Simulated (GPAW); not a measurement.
CrN in GPAW: the effect of Hubbard U (eV)

The system is CrN.

```
CELL_PARAMETERS angstrom
1.50458 0.86867 2.28013
-1.50458 0.86867 2.28013
0.00000 -1.73733 2.28013
ATOMIC_POSITIONS crystal
Cr 0.00000 0.00000 0.00000
N 0.50000 0.50000 0.50000
```

The cell is a database's computed one.

| Property | Result |
| --- | --- |
| Program | GPAW 26.7.0 |
| Functional | PBE |
| Potentials or basis | GPAW PAW data sets (gpaw-data 1.2.1) |
| Cutoff | 680 eV |
| Basis | pw |
| k mesh | 11 × 11 × 11 |
| Occupations | fermi-dirac, width 0.05 eV |
| Spin | collinear spin, ferromagnetic start |
| Starting moments | [3.0, 0.0] μB |
| Task of each run | hyperfine couplings |

The series moves Hubbard U (eV) from these settings.

| Hubbard U (eV) | magnetization (muB) | pressure (GPa) | gap on mesh (eV) | hyperfine largest (T) | energy per atom (eV/atom) |
| --- | --- | --- | --- | --- | --- |
| 0 | 2.443 | -2.573 | 0 | -9.228 | -9.201 |
| 4 | 3 | 20.48 | 0.07649 | -8.301 | -8.53 |
| 2 | ? | ? | ? | ? | ? |
| 6 | 3 | 25.73 | 0.2485 | -9.131 | -8.343 |
| 3 | 2.996 | 17.82 | 0 | -7.818 | -8.647 |
| 8 | 3 | 31.16 | 0.5188 | -9.754 | -8.213 |
| 5 | 3 | 23.08 | 0.152 | -8.738 | -8.429 |

What does the run at 2 give?

Magnetization (muB) 2.98; pressure (GPa) 14.8; gap on mesh (eV) 0; hyperfine largest (T) -7.291; energy per atom (eV/atom) -8.785.

Worked out: A parabola through the other rows of the magnetization, of slope 0.134 muB per unit of Hubbard U (eV) there, gives 2.80 muB, against the run's 2.98. A parabola through the other rows of the pressure, of slope 5.61 GPa per unit of Hubbard U (eV) there, gives 10.7 GPa, against the run's 14.8. A parabola through the other rows of the gap on mesh, of slope 0.0179 eV per unit of Hubbard U (eV) there, gives -0.01481 eV, against the run's 0.00000.

Caveat: the dipolar part lacks the spin inside other atoms' spheres.

The GPAW run behind this (2 atoms in its input) took 12 min (wall time) on one thread of Intel Xeon Platinum 8375C (Ice Lake). The host was shared, so the time is rough.
